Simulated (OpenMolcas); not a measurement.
# Cm⁵⁺ among point charges: CASSCF levels and susceptibility

Aim: the splitting of the states of Cm⁵⁺ in the field of 6 point charges, its lowest levels with spin-orbit coupling and its magnetic susceptibility.

Program: OpenMolcas 26.06. Level of theory: state-averaged CASSCF, spin-orbit coupling by RASSI with atomic mean-field integrals. These are calculated values, not measurements, unless marked.

### Step 1. The system

- Species: Cm⁵⁺ (curium, Z = 96, 91 electrons)
- Basis: ANO-RCC-VTZP [9s8p6d4f2g1h], 120 functions
- Scalar Hamiltonian: DKH2, point nucleus
- Inactive shells: 1s 2s 2p 3s 3p 3d 4s 4p 4d 4f 5s 5p 5d 6s 6p
- Active space: 5 electrons in 7 orbitals (5f)
- Some configurations of this space: 5f5
- Orbitals: optimised for the highest spin of each parity, averaged over all roots

Outer shells as boxes (Hund's rule):

5f5
```
5f [↑ ][↑ ][↑ ][↑ ][↑ ][  ][  ]
```

The ion sits among 6 point charges of -0.5 e arranged as an octahedron (Oh), 2.84 Å from the ion.

The work runs as a chain of OpenMolcas steps in one folder; each step below is one input file. Labels, J, g values, rates, χT and fits are worked out afterwards by a script from the matrices that RASSI stores. The input lists half of the charges; inversion (Group=XYZ) makes the rest.

### Step 2. Basis and integrals

Contents of a.inp:

```
&GATEWAY
Coord
1

Cm 0.0 0.0 0.0
Basis=ANO-RCC-VTZP
Group=XYZ
NoMove
AngMom=0.0 0.0 0.0
AMFI
XField
3 Angstrom 0
2.840000 0.000000 0.000000 -0.500000
0.000000 2.840000 0.000000 -0.500000
0.000000 0.000000 2.840000 -0.500000
&SEWARD
```

Started as:

```bash
> OMP_NUM_THREADS=1 MOLCAS_MEM=2252 MOLCAS_PROJECT=a pymolcas a.inp > a.log
```

Output:

```text
Basis set label: CM.ANO-RCC...9S8P6D4F2G1H.

      Electronic valence basis set:
      ------------------
      Associated Effective Charge  96.000000 au
      Associated Actual Charge     96.000000 au
      Nuclear Model: Point charge

      Shell  nPrim  nBasis  Cartesian Spherical Contaminant
         s      26       9        X
         p      23       8        X
         d      17       6                 X
         f      13       4                 X
         g       5       2                 X
         h       3       1                 X
                  Relativistic Douglas-Kroll-Hess integrals:
                    - DKH order of Hamiltonian: 2
                    - DKH order of Properties : 0
                  Atomic mean-field integrals
```

### Step 3. CASSCF: sextets of odd parity, 21 roots

Contents of a.inp:

```
&RASSCF
FileOrb=start.orb
Symmetry=2
Spin=6
nActEl=5 0 0
Inactive=21 22
Ras2=0 7
CIRoot=21 21 1
SDav=21
CIMx=300
Iter=120 100
PrWF=0.3
OrbListing=Nothing
MaxOrb=0
>>> COPY $Project.JobIph JOB001
```

start.orb holds the contracted functions of the basis, ordered by shell, or the orbitals of the step before.

Output, cut to the lines that bear on the results:

```text
[...]
      Number of active orbitals                  7
[...]
      Spin quantum number                      2.5
[...]
      Active orbitals                            0   7
[...]
      Number of CSFs                            21
      Number of root(s) required                21
[...]
      Convergence after  8 iterations
[...]
      Natural orbitals and occupation numbers for root  1
      sym 2:   0.366660   0.956839   0.676501   0.366660   0.956839   0.676501   1.000000
      Natural orbitals and occupation numbers for root  2
      sym 2:   0.357801   0.946009   0.357801   1.000000   0.696190   0.946009   0.696190
      Natural orbitals and occupation numbers for root  3
      sym 2:   0.923191   1.000000   0.923191   0.345021   0.731788   0.345021   0.731788
::    RASSCF root number  1 Total energy: -31189.35753994
::    RASSCF root number  2 Total energy: -31189.35753994
::    RASSCF root number  3 Total energy: -31189.35753994
[...]
::    RASSCF root number 18 Total energy: -31189.33218219
::    RASSCF root number 19 Total energy: -31189.23998479
::    RASSCF root number 20 Total energy: -31189.23998479
::    RASSCF root number 21 Total energy: -31189.23998479
```

### Step 4. CASSCF: quartets of odd parity, 162 roots

Contents of a.inp:

```
&RASSCF
FileOrb=start.orb
Symmetry=2
Spin=4
nActEl=5 0 0
Inactive=21 22
Ras2=0 7
CIRoot=162 162 1
SDav=224
CIMx=300
Iter=120 100
PrWF=0.3
OrbListing=Nothing
MaxOrb=0
CIOnly
>>> COPY $Project.JobIph JOB002
```

Started as:

```bash
> OMP_NUM_THREADS=1 MOLCAS_MEM=2252 MOLCAS_PROJECT=a pymolcas a.inp > a.log
```

Output, cut to the lines that bear on the results:

```text
[...]
      Number of active orbitals                  7
[...]
      Spin quantum number                      1.5
[...]
      Active orbitals                            0   7
[...]
      Number of CSFs                           224
      Number of root(s) required               162
[...]
      Natural orbitals and occupation numbers for root  1
      sym 2:   0.603003   0.950377   0.746871   0.603003   0.746871   0.746871   0.603003
      Natural orbitals and occupation numbers for root  2
      sym 2:   0.604646   0.921687   0.861213   0.567785   0.690726   0.762882   0.591062
      Natural orbitals and occupation numbers for root  3
      sym 2:   0.863221   0.919537   0.568357   0.593045   0.690969   0.606651   0.758220
::    RASSCF root number  1 Total energy: -31189.26762291
::    RASSCF root number  2 Total energy: -31189.26758038
::    RASSCF root number  3 Total energy: -31189.26758038
[...]
::    RASSCF root number 27 Total energy: -31189.26647850
::    RASSCF root number 28 Total energy: -31189.26647850
::    RASSCF root number 29 Total energy: -31189.26647850
::    RASSCF root number 30 Total energy: -31189.26647538
```

CIOnly: the orbitals of an earlier block are kept, and only the CI is solved.

### Step 5. CASSCF: doublets of odd parity, 162 roots

Contents of a.inp:

```
&RASSCF
FileOrb=start.orb
Symmetry=2
Spin=2
nActEl=5 0 0
Inactive=21 22
Ras2=0 7
CIRoot=162 162 1
SDav=490
CIMx=300
Iter=120 100
PrWF=0.3
OrbListing=Nothing
MaxOrb=0
CIOnly
>>> COPY $Project.JobIph JOB003
```

Output, cut to the lines that bear on the results:

```text
[...]
      Number of active orbitals                  7
[...]
      Spin quantum number                      0.5
[...]
      Active orbitals                            0   7
[...]
      Number of CSFs                           490
      Number of root(s) required               162
[...]
      Natural orbitals and occupation numbers for root  1
      sym 2:   0.803993   0.956715   0.673528   0.778029   0.680880   0.615991   0.490863
      Natural orbitals and occupation numbers for root  2
      sym 2:   0.669287   0.953416   0.790532   0.496474   0.788426   0.633983   0.667882
      Natural orbitals and occupation numbers for root  3
      sym 2:   0.490673   0.956885   0.615648   0.665690   0.803689   0.688764   0.778651
::    RASSCF root number  1 Total energy: -31189.22221690
::    RASSCF root number  2 Total energy: -31189.22221690
::    RASSCF root number  3 Total energy: -31189.22221690
[...]
::    RASSCF root number 27 Total energy: -31189.21569098
::    RASSCF root number 28 Total energy: -31189.21569098
::    RASSCF root number 29 Total energy: -31189.21569098
::    RASSCF root number 30 Total energy: -31189.21566509
```

CIOnly: the orbitals of an earlier block are kept, and only the CI is solved.

### Step 6. State interaction with spin-orbit coupling

Contents of a.inp:

```
&RASSI
NrOfJobIphs=3 21 108 41
1 2 3 4 5 6 7 8 9 10 11 12 13 14 15 16 17 18 19 20 21
1 2 3 4 5 6 7 8 9 10 11 12 13 14 15 16 17 18 19 20 21 22 23 24 25 26 27
28 29 30 31 32 33 34 35 36 37 38 39 40 41 42 43 44 45 46 47 48 49 50 51
52 53 54 55 56 57 58 59 60 61 62 63 64 65 66 67 68 69 70 71 72 73 74 75
76 77 78 79 80 81 82 83 84 85 86 87 88 89 90 91 92 93 94 95 96 97 98 99
100 101 102 103 104 105 106 107 108
1 2 3 4 5 6 7 8 9 10 11 12 13 14 15 16 17 18 19 20 21 22 23 24 25 26 27
28 29 30 31 32 33 34 35 36 37 38 39 40 41
IphNames
JOB001
JOB002
JOB003
EJob
SpinOrbit
DIPRint=1.0
SOCoupling=1000.0
Subsets=2
Property=9
'ANGMOM' 1 'ANGMOM' 2 'ANGMOM' 3 'MLTPL  1' 1 'MLTPL  1' 2 'MLTPL  1' 3
'AMFI' 1 'AMFI' 2 'AMFI' 3
SOProperty=3
'ANGMOM' 1 'ANGMOM' 2 'ANGMOM' 3
```

Started as:

```bash
> OMP_NUM_THREADS=1 MOLCAS_MEM=2252 MOLCAS_PROJECT=a pymolcas a.inp > a.log
```

Output:

```text
SPIN-FREE ENERGIES:
  (Shifted by EMIN (a.u.) =     -31189.3575399378)

 SF State       Relative EMIN(au)   Rel lowest level(eV)    D:o, cm**(-1)      L_eff

     1             0.0000000000        0.0000000000              0.0000         5.0
     2             0.0000000000        0.0000000000              0.0000         5.0
     3             0.0000000000        0.0000000000              0.0000         5.0
     4             0.0000523641        0.0014248998             11.4926         5.0
     5             0.0000523641        0.0014248998             11.4926         5.0
     6             0.0002441914        0.0066447865             53.5938         5.0
     7             0.0002441914        0.0066447865             53.5938         5.0
     8             0.0002441914        0.0066447865             53.5938         5.0
     9             0.0003621231        0.0098538706             79.4768         5.0
    10             0.0003621231        0.0098538706             79.4768         5.0
    11             0.0003621231        0.0098538706             79.4768         5.0
    12             0.0252932071        0.6882632288           5551.2173         3.0
    13             0.0253167802        0.6889046841           5556.3910         3.0
    14             0.0253167802        0.6889046841           5556.3910         3.0
    15             0.0253167802        0.6889046841           5556.3910         3.0
    16             0.0253577504        0.6900195407           5565.3829         3.0
    17             0.0253577504        0.6900195407           5565.3829         3.0
    18             0.0253577504        0.6900195407           5565.3829         3.0
    22             0.0899170279        2.4467669757          19734.5065         6.0
    23             0.0899595584        2.4479242900          19743.8409         6.0
    24             0.0899595584        2.4479242900          19743.8409         6.0
    25             0.0899595584        2.4479242900          19743.8409         6.0
    26             0.0900111346        2.4493277495          19755.1606         6.0
    27             0.0900111346        2.4493277495          19755.1606         6.0
    28             0.0900111346        2.4493277495          19755.1606         6.0
    29             0.0902137542        2.4548413089          19799.6304         6.0
    30             0.0902875948        2.4568506152          19815.8366         6.0
    31             0.0902875948        2.4568506152          19815.8366         6.0
    32             0.0902875948        2.4568506152          19815.8366         6.0
    33             0.0903116092        2.4575040806          19821.1071         6.0
    34             0.0903116092        2.4575040806          19821.1071         6.0
    35             0.0906185313        2.4658558575          19888.4688         9.0
    36             0.0906416875        2.4664859691          19893.5510         9.0
    37             0.0906416875        2.4664859691          19893.5510         9.0
    38             0.0906416875        2.4664859691          19893.5510         9.0
    39             0.0906696377        2.4672465334          19899.6853         9.0
    40             0.0906696377        2.4672465334          19899.6853         9.0
    41             0.0906696377        2.4672465334          19899.6853         9.0
    42             0.0907559209        2.4695944182          19918.6223         9.0
    43             0.0907999658        2.4707929412          19928.2890         9.0
Eigenvalues of complex Hamiltonian:
   -----------------------------------
  (Shifted by EMIN (a.u.) =     -31189.3575399378)

 SO State       Relative EMIN(au)   Rel lowest level(eV)    D:o, cm**(-1)     J-value

     1            -0.0763482483        0.0000000000              0.0000         2.0
     2            -0.0763482483        0.0000000000              0.0000         2.0
     3            -0.0762884607        0.0016269009             13.1218         1.7
     4            -0.0762884607        0.0016269015             13.1218         2.2
     5            -0.0762884607        0.0016269009             13.1218         1.7
     6            -0.0762884607        0.0016269015             13.1218         2.2
     7            -0.0573000479        0.5183279379           4180.5968         2.8
     8            -0.0573000479        0.5183279379           4180.5968         2.8
     9            -0.0572357959        0.5200763229           4194.6984         2.7
    10            -0.0572357959        0.5200763232           4194.6984         2.9
    11            -0.0572357959        0.5200763229           4194.6984         2.7
    12            -0.0572357959        0.5200763232           4194.6984         2.9
    13            -0.0571683676        0.5219111395           4209.4972         2.8
    14            -0.0571683676        0.5219111395           4209.4972         2.8
    15            -0.0362274756        1.0917418410           8805.4918         3.6
    16            -0.0362274756        1.0917418410           8805.4918         3.6
    17            -0.0361852028        1.0928921433           8814.7696         3.9
    18            -0.0361852028        1.0928921433           8814.7696         3.9
    19            -0.0361852028        1.0928921429           8814.7696         3.3
    20            -0.0361852028        1.0928921429           8814.7696         3.3
    21            -0.0361198438        1.0946706524           8829.1142         3.4
    22            -0.0361198438        1.0946706524           8829.1142         3.4
    23            -0.0361198438        1.0946706527           8829.1142         3.7
    24            -0.0361198438        1.0946706527           8829.1142         3.8
    25            -0.0274307236        1.3311136580          10736.1557         1.0
    26            -0.0274307236        1.3311136582          10736.1557         1.3
    27            -0.0274307236        1.3311136580          10736.1557         1.0
    28            -0.0274307236        1.3311136582          10736.1557         1.3
    29            -0.0256525751        1.3794995444          11126.4142         0.4
    30            -0.0256525751        1.3794995444          11126.4142         0.4
    31            -0.0218553421        1.4828275159          11959.8105         2.0
    32            -0.0218553421        1.4828275159          11959.8105         2.0
    33            -0.0218452257        1.4831027972          11962.0308         2.1
    34            -0.0218452257        1.4831027970          11962.0308         1.8
    35            -0.0218452257        1.4831027970          11962.0308         1.8
    36            -0.0218452257        1.4831027972          11962.0308         2.1
    37            -0.0174767908        1.6019739684          12920.7914         4.1
    38            -0.0174767908        1.6019739687          12920.7914         4.7
    39            -0.0174767908        1.6019739684          12920.7914         4.1
    40            -0.0174767908        1.6019739687          12920.7914         4.7
    41            -0.0174602035        1.6024253320          12924.4319         4.4
Weights of the five most important spin-orbit-free states for each spin-orbit state.

 SO State  Total energy (au)           Spin-free states, spin, and weights
 -------------------------------------------------------------------------------------------------------
    1        -0.076348       2 2.5  0.1203    3 2.5  0.1203    1 2.5  0.1203    5 2.5  0.1093    4 2.5  0.1093
    2        -0.076348       2 2.5  0.1203    3 2.5  0.1203    1 2.5  0.1203    5 2.5  0.1093    4 2.5  0.1093
    3        -0.076288       9 2.5  0.1462    7 2.5  0.1022    6 2.5  0.0773    4 2.5  0.0750    8 2.5  0.0730
    4        -0.076288      10 2.5  0.1210   11 2.5  0.1200    8 2.5  0.0961    6 2.5  0.0905    5 2.5  0.0767
    5        -0.076288       9 2.5  0.1462    7 2.5  0.1023    6 2.5  0.0780    4 2.5  0.0767    8 2.5  0.0723
    6        -0.076288      10 2.5  0.1224   11 2.5  0.1186    8 2.5  0.0954    6 2.5  0.0910    5 2.5  0.0750
    7        -0.057300       7 2.5  0.1382    6 2.5  0.1382    8 2.5  0.1382    2 2.5  0.0932    3 2.5  0.0932
    8        -0.057300       7 2.5  0.1382    6 2.5  0.1382    8 2.5  0.1382    2 2.5  0.0932    3 2.5  0.0932
    9        -0.057236       9 2.5  0.1548    5 2.5  0.1063    1 2.5  0.1026   10 2.5  0.0985    4 2.5  0.0959
   10        -0.057236      11 2.5  0.1377   10 2.5  0.1337    3 2.5  0.1107    4 2.5  0.1066    5 2.5  0.0957
   11        -0.057236       9 2.5  0.1553    5 2.5  0.1066    1 2.5  0.1030   10 2.5  0.0984    4 2.5  0.0957
   12        -0.057236      11 2.5  0.1373   10 2.5  0.1335    3 2.5  0.1118    4 2.5  0.1063    5 2.5  0.0959
```

These steps: 91 s of run time, 1 thread, shared host.

Spin-free states, with their symmetry labels:

```tsv
state	degeneracy	E (cm-1)	free-ion L (%)
6T1	3	0	H (100)
6E	2	11	H (100)
6T2	3	54	H (100)
6T1	3	79	H (100)
6A2	1	5551	F (100)
6T2	3	5556	F (100)
6T1	3	5565	F (100)
4A1	1	19735	I (99)
4T1	3	19744	I (99)
4T2	3	19755	I (99)
4A2	1	19800	I (97)
4T2	3	19816	I (99)
4E	2	19821	I (100)
4A2	1	19888	M (99)
4T2	3	19894	M (99)
4T1	3	19900	M (100)
4A1	1	19919	M (99)
4T1	3	19928	M (100)
4E	2	19931	M (100)
4T2	3	19986	M (100)
4T1	3	19986	M (100)
4A2	1	20024	F (98)
4T2	3	20038	F (99)
4T1	3	20045	F (99)
```

With spin-orbit coupling:

```
E (cm-1)  Degeneracy  Label  2S+1     J  abs mJ (%)               g
     0.0           2     Γ7     6  2.50    3/2 (83)  0.56 0.56 0.56
    13.1           4     Γ8     6  2.50    1/2 (50)                
    4181           2     Γ6     6  3.50    1/2 (58)  2.01 2.01 2.01
    4195           4     Γ8     6  3.50    3/2 (37)                
    4209           2     Γ7     6  3.50    5/2 (75)  2.55 2.55 2.55
    8805           2     Γ6     6  4.50    1/2 (58)  3.95 3.95 3.95
    8815           4     Γ8     6  4.50    3/2 (39)                
    8829           4     Γ8     6  4.50    7/2 (45)                
   10736           4     Γ8     6  1.50    1/2 (50)                
   11126           2     Γ6     6  0.50   1/2 (100)  0.59 0.59 0.59
   11960           2     Γ7     6  2.51    3/2 (83)  2.09 2.09 2.09
   11962           4     Γ8     6  2.50    1/2 (50)                
   12921           4     Γ8     6  5.50    1/2 (42)                
   12924           2     Γ7     6  5.50    3/2 (46)  4.35 4.35 4.35
   12927           4     Γ8     6  5.50    5/2 (38)                
   12928           2     Γ6     6  5.50    7/2 (73)  4.34 4.34 4.34
   15223           2     Γ7     6  3.51    5/2 (75)  4.05 4.05 4.05
   15234           4     Γ8     6  3.51    3/2 (37)                
   15242           2     Γ6     6  3.50    1/2 (58)  3.14 3.14 3.14
   16011           2     Γ6     6  6.50    9/2 (69)  6.19 6.19 6.19
   16014           4     Γ8     6  6.50    7/2 (34)                
   16017           2     Γ7     6  6.50   11/2 (44)  3.94 3.94 3.94
   16028           2     Γ7     6  6.50    3/2 (45)  4.77 4.77 4.77
   16028           4     Γ8     6  6.50    1/2 (42)
```

The table of states holds 24 of 68 computed; the rest, higher up, is left out. Principal g values are given for doublets only; a zero marks a field direction without first-order Zeeman splitting.

Powder χT (cm³ K/mol): 0.05 at 2 K, 0.08 at 5 K, 0.11 at 10 K, 0.13 at 20 K, 0.14 at 50 K, 0.15 at 100 K, 0.16 at 150 K, 0.17 at 200 K, 0.17 at 250 K, 0.18 at 300 K.

Stevens parameters of the J = 5/2 multiplet, 13 cm⁻¹ wide (cm⁻¹): B40 = 3.645e-02, B44 = 1.823e-01.

Orbitals of the lowest block (energies include the constant potential of the surroundings):

```tsv
shell	space	energy (hartree)	mean occupation	⟨r²⟩ (bohr²)
1s	inactive	-4727.5889	2.000	0.000203
2s	inactive	-908.2882	2.000	0.00336
2p	inactive	-751.7139	6.000	0.00305
3s	inactive	-237.2168	2.000	0.0219
3p	inactive	-193.4293	6.000	0.0237
3d	inactive	-154.3891	10.000	0.0201
4s	inactive	-65.0449	2.000	0.101
4p	inactive	-50.4679	6.000	0.117
4d	inactive	-35.4986	10.000	0.128
4f	inactive	-20.3491	14.000	0.124
5s	inactive	-16.6670	2.000	0.426
5p	inactive	-11.9276	6.000	0.533
5d	inactive	-6.6801	10.000	0.729
5f	RAS2		5.000	1.39
6s	inactive	-3.9140	2.000	1.96
6p	inactive	-2.5512	6.000	2.72
```

### Step 7. What came out

| quantity | value |
| --- | --- |
| method | CASSCF |
| spin-free ground state | 6T1, 3-fold in its orbital part |
| first state of the same spin within the active space | 6E at 11.5 cm⁻¹ |
| lowest level | 2-fold Γ7, g = 0.56, 0.56, 0.56 |
| next level | 13.1 cm⁻¹ |
| χT at 300 K | 0.18 cm³ K/mol |
| effective moment at 300 K | 1.21 μB |

The spin-free ground state (6T1) comes to 100 % from free-ion H terms and keeps the highest spin of the shell. The quartets, doublets rest on orbitals optimised for another spin in at least one step, which raises them against the optimised states. Not all states of the active space went into the spin-orbit step. High states of lower spin are left out of the spin-orbit mixing, so the order of close 5f levels may be wrong. This is an electrostatic model: the charges have no orbitals.

Run time: the OpenMolcas run behind this took 91 s (wall time) on one thread (processor not recorded).
